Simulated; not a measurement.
**Se: response to strain**

Se is deformed so: equal xx and yy strain of +3 %. What stress and forces result, by LAPW, PAW and all-electron datasets made for the crystal?

Method: DFT PBE, scalar-relativistic.

**1. The structure to begin with**

Symmetry: P3_121, No. 152, trigonal system. Conventional cell: a = 4.366 Å, b = 4.366 Å, c = 4.954 Å, α = 90.00°, β = 90.00°, γ = 120.00°. Around Se (site symmetry 2) lie 2 Se at 2.37 Å.

Structure file:

```cif
data_structure
_symmetry_space_group_name_H-M 'P3_121'
_symmetry_Int_Tables_number 152
_cell_length_a 4.3662
_cell_length_b 4.3662
_cell_length_c 4.9536
_cell_angle_alpha 90.000
_cell_angle_beta 90.000
_cell_angle_gamma 120.000
_cell_volume 81.78
loop_
_atom_site_label
_atom_site_type_symbol
_atom_site_symmetry_multiplicity
_atom_site_Wyckoff_symbol
_atom_site_fract_x
_atom_site_fract_y
_atom_site_fract_z
_atom_site_occupancy
Se1 Se 3 a 0.22540 0.00000 0.33333 1
```

The file gives the conventional cell by its symmetry; the runs use the cell typed in the input.

Atoms are numbered in the order of the input: Se1, Se2, Se3.

**2. The deformed structure**

Space group P3_121 before, P3_121 after.

**3. All-electron LAPW**

The input, input.yaml:

```yaml
crystal:
  lattice:
    - [4.4971859474, 0.0, 0.0]
    - [-2.2485929737, 3.894677276, 0.0]
    - [0.0, 0.0, 4.9536]
  atoms:
    - { symbol: Se, position: [0.2254, 0.0, 0.3333333333] }
    - { symbol: Se, position: [0.0, 0.2254, 0.6666666667] }
    - { symbol: Se, position: [0.7746, 0.7746, 0.0] }
kpoints:
  mp_grid: { grid: [6, 6, 5] }
  band_path:
    path:
      - [0.0, 0.0, 0.0]
      - [0.5, 0.0, 0.0]
      - [0.3333333333, 0.3333333333, 0.0]
      - [0.0, 0.0, 0.0]
      - [0.0, 0.0, 0.5]
      - [0.5, 0.0, 0.5]
      - [0.3333333333, 0.3333333333, 0.5]
      - [0.0, 0.0, 0.5]
      - [0.5, 0.0, 0.5]
    npoints: 5
scf:
  occupations: { method: fermi_dirac, width: 0.03 }
hamiltonian:
  xc: pbe
  pseudopotentials: { kind: all_electron, lapw: { basis_error: 0.001 } }
output:
  forces: true
  stress: true
  eigenvalues: true
```

Run with:

```
> dft run input.yaml --threads 1 --pin off --max-ram 4096MiB --backend cpu --events-out ev --progress --plain --runs-dir out
```

The program printed:

```text
LAPW: plane waves up to 9.052 Å⁻¹, error target 1.0e-3 eV per atom; small_component_spin mean_spin; Se in spheres of 1.205 Å, 24 of its electrons in bands, Dirac shells []
Engine: dft
Pseudopotentials: kind: all_electron
Pseudopotential: Se, LAPW, valence charge 24, Koelling and Harmon's equation, gaussian nucleus
Functional definition: PBE
  parameter kappa = 0.804
  parameter beta = 0.06672455060314922
  exchange = pbe_x(kappa = kappa, mu = beta*pi^2/3)
  correlation = pbe_c(beta = beta)
Crystal: 3 atoms, lattice volume = 86.763 Å³
Basis set: ecut = 312.1846794241725 eV, 1119 PW (Γ), exchange–correlation at level 2
Bands: 44, of which v1, the nominal top of the filled ones, is band 36 counted from 1 (35 counted from 0)
Symmetry: 6 space group operations
Space group: P3121 (ITA 152), of the structure as read, at distance tolerance 4.4e-5 Å
k-points: 27 of 180 (time reversal used)
Non-local potential: Se, projectors of the file, none
Initial density: superposition of atomic densities (chi_scale 0.1, normalization cell)
Initial wavefunctions: plane waves of lowest kinetic energy (no species holds an atomic orbital)
Functional: x = pbe(κ = 0.804, μ = 0.2195149727645171), c = pbe(β = 0.06672455060314922)
iter 1 solved again at ethr=3.60e-4 eV; its pass at ethr=1.00e-1 eV (dr2=2.59e-1 eV) is discarded
SCF iter   1: F=—  HF=-198377.068357 eV  |F-HF|=—  |Δ(HF+E_count)|=         —  Δρ=2.03e-2  dr2=2.58e-1  ethr=3.60e-4  ⟨swp⟩=2.8  Hψ=7341  notcnv=0
preconditioner: auto → Resta (q_TF=auto, 2.645 Å⁻¹)  ε∞=3.0  [insulator: Δε(μ)=1.406 eV  Ē_g=12.051 eV  σ=0.030 eV  W_gap=1.00  n_scr=22 (ndim 8)  ℏωp=16.9 eV  f_vac=0.208  D(μ)=0.00/eV (n_scr^D=0)  ε∞_Penn≈3.0]
SCF iter   2: F=—  HF=-198377.003177 eV  |F-HF|=—  |Δ(HF+E_count)|=   6.52e-2  Δρ=1.14e-2  dr2=8.85e-2  ethr=3.58e-4  ⟨swp⟩=2.0  Hψ=3663  notcnv=0
iter 3 solved again at ethr=3.93e-6 eV; its pass at ethr=1.23e-4 eV (dr2=2.83e-3 eV) is discarded
SCF iter   3: F=—  HF=-198376.990177 eV  |F-HF|=—  |Δ(HF+E_count)|=   1.30e-2  Δρ=1.83e-3  dr2=2.82e-3  ethr=3.93e-6  ⟨swp⟩=2.0  Hψ=6057  notcnv=0
SCF iter   4: F=—  HF=-198376.994442 eV  |F-HF|=—  |Δ(HF+E_count)|=         —  Δρ=5.51e-4  dr2=3.61e-4  ethr=3.91e-6  ⟨swp⟩=2.0  Hψ=3449  notcnv=0
the basis was enlarged: its passes take 432.8 KiB over the memory plan, 1 of 1 planned eigensolver slots
SCF iter   5: F=—  HF=-198376.994419 eV  |F-HF|=—  |Δ(HF+E_count)|=   2.23e-5  Δρ=1.96e-4  dr2=4.49e-5  ethr=5.01e-7  ⟨swp⟩=3.0  Hψ=3683  notcnv=0
SCF iter   6: F=—  HF=-198376.994474 eV  |F-HF|=—  |Δ(HF+E_count)|=   5.44e-5  Δρ=7.21e-5  dr2=6.71e-6  ethr=6.23e-8  ⟨swp⟩=3.0  Hψ=3645  notcnv=0
SCF iter   7: F=—  HF=-198376.994479 eV  |F-HF|=—  |Δ(HF+E_count)|=   4.98e-6  Δρ=3.96e-5  dr2=1.82e-6  ethr=9.32e-9  ⟨swp⟩=3.0  Hψ=3602  notcnv=0
SCF iter   8: F=—  HF=-198376.994484 eV  |F-HF|=—  |Δ(HF+E_count)|=   4.91e-6  Δρ=1.12e-5  dr2=1.58e-7  ethr=2.52e-9  ⟨swp⟩=3.0  Hψ=3673  notcnv=0
SCF iter   9: F=-198376.994484 eV  HF=-198376.994484 eV  |F-HF|=7.77e-9  |Δ(HF+E_count)|=   4.28e-7  Δρ=2.31e-6  dr2=6.12e-9  ethr=2.19e-10  ⟨swp⟩=3.0  Hψ=3680  notcnv=0
SCF 1 converged in 9 iterations: F = -198376.994484 eV  dr2 = 6.12e-9
NSCF: frozen V_eff on 41 k-points
SCF converged after 9 iterations
Free energy (F): -198376.994484 eV
Harris-Foulkes:  -198376.994484 eV  (|F-HF|=7.77e-9)
Internal energy: -198376.994484 eV  (E = F + TS)
E sigma→0 (E₀):  -198376.994484 eV
Fermi energy:    7.142705 eV
--- Per-component energies (eV) ---
  E_band       = -4986.390244
  E_kinetic    = 203078.293112
  E_xc         = -7184.404304
  E_electrostatic = -394270.883292  (all electrons and nuclei)
  E_smearing   = -0.000000  (= −TS)
  E_closure    = 0.000000  (closes the sum)
  E_atoms      = -198366.516022  (free atoms, spherical and without spin; not in F)
  Σ components = -198376.994484   (vs F -198376.994484, Δ=0.00e0)
  Basis errors (estimates in eV, not in F): energy 5.2e-4 per atom: plane waves 4.7e-4 (2.8e-4 summed), levels above the bands 6.4e-121, relativity 5.7e-8, radial functions 4.5e-5, core shells 9.9e-10; eigenvalues (radial functions only) 5.2e-7; not estimated: angular momenta, meshes, grids; target (lapw.basis_error) 1.0e-3; muffin-tin radii Se 1.205 Å
--- Forces (eV/Å), atoms counted from 1 ---
  atom   1  Se    -0.15695375     0.00000000    -0.00000000
  atom   2  Se     0.07847687    -0.13592593     0.00000000
  atom   3  Se     0.07847687     0.13592593    -0.00000000
  max |Σ_I F_I| component: 4.16e-17 eV/Å
--- Stress (GPa, compression-positive) ---
       -0.274839       0.000000       0.000000
        0.000000      -0.274839       0.000000
       -0.000000       0.000000       0.789372
  P = ⅓ Tr σ = 0.0799 GPa (0.799 kbar)
--- Band table (eV; the first three rows and the last of 27) ---
  k-point 0: bands = ["-201.7356", "-201.7353", "-201.7353", "-141.3106", "-141.3106", "-141.3086", "-141.2586", "-141.2573", "-141.2573", "-141.0357", "-141.0357", "-141.0357", "-41.5681", "-41.5681", "-41.5363", "-41.5323", "-41.5323", "-41.4899", "-41.3662", "-41.3624", "-41.3624", "-41.3243", "-41.3243", "-41.3215", "-41.2937", "-41.2706", "-41.2706", "-8.8621", "-4.9885", "-4.9885", "2.8485", "2.8485", "2.9757", "4.6762", "4.6762", "6.2083", "8.4618", "8.4618", "8.6386", "12.6195", "13.2430", "13.2430", "15.0419", "15.2796"]
  k-point 1: bands = ["-201.7356", "-201.7354", "-201.7353", "-141.3110", "-141.3101", "-141.3087", "-141.2586", "-141.2577", "-141.2571", "-141.0357", "-141.0357", "-141.0357", "-41.5789", "-41.5552", "-41.5370", "-41.5353", "-41.5269", "-41.4940", "-41.3660", "-41.3638", "-41.3610", "-41.3253", "-41.3233", "-41.3216", "-41.2918", "-41.2751", "-41.2675", "-8.6794", "-6.1962", "-3.8690", "2.4528", "3.0660", "3.0887", "4.7025", "5.0515", "5.9271", "8.1599", "8.2308", "8.3216", "13.4886", "13.6249", "13.6702", "13.9775", "14.9917"]
  k-point 2: bands = ["-201.7355", "-201.7355", "-201.7353", "-141.3112", "-141.3095", "-141.3091", "-141.2584", "-141.2580", "-141.2569", "-141.0357", "-141.0357", "-141.0357", "-41.5848", "-41.5449", "-41.5394", "-41.5367", "-41.5174", "-41.5047", "-41.3656", "-41.3649", "-41.3602", "-41.3259", "-41.3225", "-41.3219", "-41.2869", "-41.2809", "-41.2659", "-8.1428", "-7.2902", "-3.1399", "2.0700", "3.2376", "3.2514", "4.9451", "5.3608", "5.5539", "7.7697", "7.8730", "7.9805", "13.2124", "13.6946", "14.2581", "15.0518", "15.0860"]
  k-point 26: bands = ["-201.7355", "-201.7355", "-201.7353", "-141.3112", "-141.3095", "-141.3091", "-141.2584", "-141.2580", "-141.2569", "-141.0357", "-141.0357", "-141.0357", "-41.5848", "-41.5447", "-41.5392", "-41.5367", "-41.5174", "-41.5046", "-41.3657", "-41.3649", "-41.3601", "-41.3262", "-41.3224", "-41.3217", "-41.2878", "-41.2814", "-41.2648", "-7.7509", "-7.0183", "-4.0579", "1.2883", "1.6934", "2.2870", "5.4646", "5.9903", "6.4033", "8.0269", "9.2019", "9.3321", "13.2287", "14.6049", "14.8586", "15.1181", "16.9918"]
```

It took 51 s on 1 thread of Arm Neoverse V2, shared host; peak memory 0.36 GiB.

In short: pressure 0.08 GPa; gap 1.15 eV, indirect from L to H; largest force 0.157 eV/Å.

**4. Frozen-core PAW**

The input, input.yaml:

```yaml
crystal:
  lattice:
    - [4.4971859474, 0.0, 0.0]
    - [-2.2485929737, 3.894677276, 0.0]
    - [0.0, 0.0, 4.9536]
  atoms:
    - { symbol: Se, position: [0.2254, 0.0, 0.3333333333] }
    - { symbol: Se, position: [0.0, 0.2254, 0.6666666667] }
    - { symbol: Se, position: [0.7746, 0.7746, 0.0] }
kpoints:
  mp_grid: { grid: [6, 6, 5] }
scf:
  occupations: { method: fermi_dirac, width: 0.03 }
hamiltonian:
  xc: pbe
  pseudopotentials: { kind: paw }
output:
  forces: true
  stress: true
  eigenvalues: true
  efg: { contact_densities: true }
```

Run with:

```
> dft run input.yaml --threads 1 --pin off --max-ram 4096MiB --backend cpu --events-out ev --progress --plain --runs-dir out
```

The program printed:

```text
[... 1 set-up line as earlier in the session ...]
Pseudopotentials: kind: paw
Pseudopotential: Se, paw, valence charge 16, recommended cutoff 420 eV (normal)
[... 5 set-up lines as earlier in the session ...]
Crystal: 3 atoms, lattice volume = 86.763 Å³
Basis set: ecut = 420 eV, 1679 PW (Γ), exchange–correlation on 64×64×72 points (8 copies of the dense FFT grid, shifted against one another)
Bands: 29, of which v1, the nominal top of the filled ones, is band 24 counted from 1 (23 counted from 0)
[... 2 set-up lines as earlier in the session ...]
k-points: 27 of 180 (time reversal used)
Non-local potential: Se, projectors of the file, l = 0: 2, l = 1: 2, l = 2: 3, l = 3: 1
PAW form: soft (Blöchl's): semilocal exchange-correlation on the pseudo side does not see the compensation charge
PAW one-centre angular grid: Se, 590 points (default); XC on 64 Gauss nodes
Initial density: superposition of atomic densities (neutral atoms: chi_scale 0, normalization atom), corrected by the library's trained network
Initial wavefunctions: pseudopotential atomic-orbital guess
[... 1 set-up line as earlier in the session ...]
SCF iter   1: F=—  HF=-16407.226905 eV  |F-HF|=—  |Δ(HF+E_count)|=         —  Δρ=1.18e-3  dr2=9.50e-4  ethr=1.77e-3  ⟨swp⟩=6.1  Hψ=3345  notcnv=0
preconditioner: auto → Resta (q_TF=auto, 2.472 Å⁻¹)  ε∞=3.7  [insulator: Δε(μ)=1.305 eV  Ē_g=10.234 eV  σ=0.030 eV  W_gap=1.00  n_scr=20 (ndim 8)  ℏωp=16.9 eV  f_vac=0.119  D(μ)=0.00/eV (n_scr^D=0)  ε∞_Penn≈3.7]
SCF iter   2: F=—  HF=-16407.227299 eV  |F-HF|=—  |Δ(HF+E_count)|=   3.94e-4  Δρ=7.19e-4  dr2=3.45e-4  ethr=1.98e-6  ⟨swp⟩=2.0  Hψ=1748  notcnv=0  defer=18
SCF iter   3: F=—  HF=-16407.227631 eV  |F-HF|=—  |Δ(HF+E_count)|=   3.32e-4  Δρ=2.38e-4  dr2=4.22e-5  ethr=7.19e-7  ⟨swp⟩=2.0  Hψ=1489  notcnv=0  defer=18
SCF iter   4: F=—  HF=-16407.227689 eV  |F-HF|=—  |Δ(HF+E_count)|=   5.77e-5  Δρ=7.55e-5  dr2=4.02e-6  ethr=8.79e-8  ⟨swp⟩=2.2  Hψ=1075  notcnv=0  defer=18
SCF iter   5: F=—  HF=-16407.227692 eV  |F-HF|=—  |Δ(HF+E_count)|=   3.24e-6  Δρ=1.91e-5  dr2=4.65e-7  ethr=8.38e-9  ⟨swp⟩=2.0  Hψ=1405  notcnv=0  defer=18
SCF iter   6: F=-16407.227692 eV  HF=-16407.227692 eV  |F-HF|=4.22e-9  |Δ(HF+E_count)|=   4.39e-8  Δρ=5.15e-6  dr2=3.08e-8  ethr=2.08e-10  ⟨swp⟩=8.1  Hψ=3768  notcnv=0
SCF 1 converged in 6 iterations: F = -16407.227692 eV  dr2 = 3.08e-8
SCF converged after 6 iterations
Free energy (F): -16407.227692 eV
Harris-Foulkes:  -16407.227692 eV  (|F-HF|=4.22e-9)
Internal energy: -16407.227692 eV  (E = F + TS)
E sigma→0 (E₀):  -16407.227692 eV
Fermi energy:    6.642957 eV
--- Per-component energies (eV) ---
  E_band       = -1258.183645
  E_kinetic    = 350.256396
  E_local      = -7925.969189  (includes V_loc(G=0)·N_el)
  E_nonlocal   = -1783.211159
  E_hartree    = 3869.714617
  E_xc         = -310.128869
  E_vxc        = -291.047162  (∫ρ·V_xc dr)
  E_paw        = -5736.090717  (= ΣΔE_a)
  E_vpaw       = 652.354470  (= ΣTr[D̂ρ^β])
  E_aug_tail   = -0.001787  (compensation charges beyond the density's cutoff)
  E_ewald      = -4871.796984
  E_smearing   = -0.000000  (= −TS)
  E_closure    = -0.000000  (closes the sum)
  Σ components = -16407.227692   (vs F -16407.227692, Δ=0.00e0)
--- Forces (eV/Å), atoms counted from 1 ---
  atom   1  Se    -0.15193261    -0.00000000     0.00000000
  atom   2  Se     0.07596631    -0.13157750    -0.00000000
  atom   3  Se     0.07596631     0.13157750     0.00000000
  max |Σ_I F_I| component: 1.11e-16 eV/Å
--- Stress (GPa, compression-positive) ---
       -0.272206       0.000000       0.000000
       -0.000000      -0.272206       0.000000
        0.000000       0.000000       0.800471
  P = ⅓ Tr σ = 0.0854 GPa (0.854 kbar)
--- PAW observables at the nuclei: V_zz in 10²¹ V/m², potentials from the cell's mean, atoms counted from 1 ---
  atom   1  Se V_zz =   -54.097865   η = 0.3009   by run symmetry: allowed
            electrostatic potential = -4706.916064 V   contact ρ = 262904.354528 e/Å³
  atom   2  Se V_zz =   -54.097865   η = 0.3009   by run symmetry: allowed
            electrostatic potential = -4706.916064 V   contact ρ = 262904.354527 e/Å³
  atom   3  Se V_zz =   -54.097865   η = 0.3009   by run symmetry: allowed
            electrostatic potential = -4706.916064 V   contact ρ = 262904.354527 e/Å³
--- Band table (eV; the first three rows and the last of 27) ---
  k-point 0: bands = ["-42.0760", "-42.0760", "-42.0441", "-42.0401", "-42.0401", "-41.9978", "-41.8557", "-41.8518", "-41.8518", "-41.8098", "-41.8098", "-41.8069", "-41.7746", "-41.7515", "-41.7515", "-9.3650", "-5.4890", "-5.4890", "2.3476", "2.3476", "2.4750", "4.1791", "4.1791", "5.7122", "7.9572", "7.9572", "8.1368", "12.1205", "12.7431"]
  k-point 1: bands = ["-42.0869", "-42.0631", "-42.0448", "-42.0431", "-42.0347", "-42.0019", "-41.8556", "-41.8532", "-41.8505", "-41.8107", "-41.8088", "-41.8070", "-41.7727", "-41.7562", "-41.7483", "-9.1822", "-6.6976", "-4.3682", "1.9505", "2.5654", "2.5888", "4.2055", "4.5544", "5.4306", "7.6557", "7.7269", "7.8201", "12.9894", "13.1258"]
  k-point 2: bands = ["-42.0929", "-42.0527", "-42.0472", "-42.0445", "-42.0252", "-42.0124", "-41.8551", "-41.8544", "-41.8498", "-41.8113", "-41.8080", "-41.8074", "-41.7680", "-41.7620", "-41.7467", "-8.6454", "-7.7924", "-3.6380", "1.5663", "2.7374", "2.7517", "4.4480", "4.8637", "5.0571", "7.2668", "7.3714", "7.4768", "12.7123", "13.1952"]
  k-point 26: bands = ["-42.0929", "-42.0525", "-42.0471", "-42.0445", "-42.0252", "-42.0124", "-41.8552", "-41.8544", "-41.8496", "-41.8116", "-41.8079", "-41.8072", "-41.7689", "-41.7625", "-41.7456", "-8.2538", "-7.5205", "-4.5555", "0.7853", "1.1938", "1.7880", "4.9658", "5.4934", "5.9069", "7.5214", "8.6994", "8.8293", "12.7285", "14.1049"]
```

It took 5.6 s on 1 thread of Arm Neoverse V2, shared host; peak memory 0.34 GiB.

Read from it: pressure 0.09 GPa; gap on the k mesh 1.30 eV; largest force 0.152 eV/Å; Vzz Se1 -54.1 (η = 0.30) (10²¹ V/m²).

(Continued in part 2 of 2.)
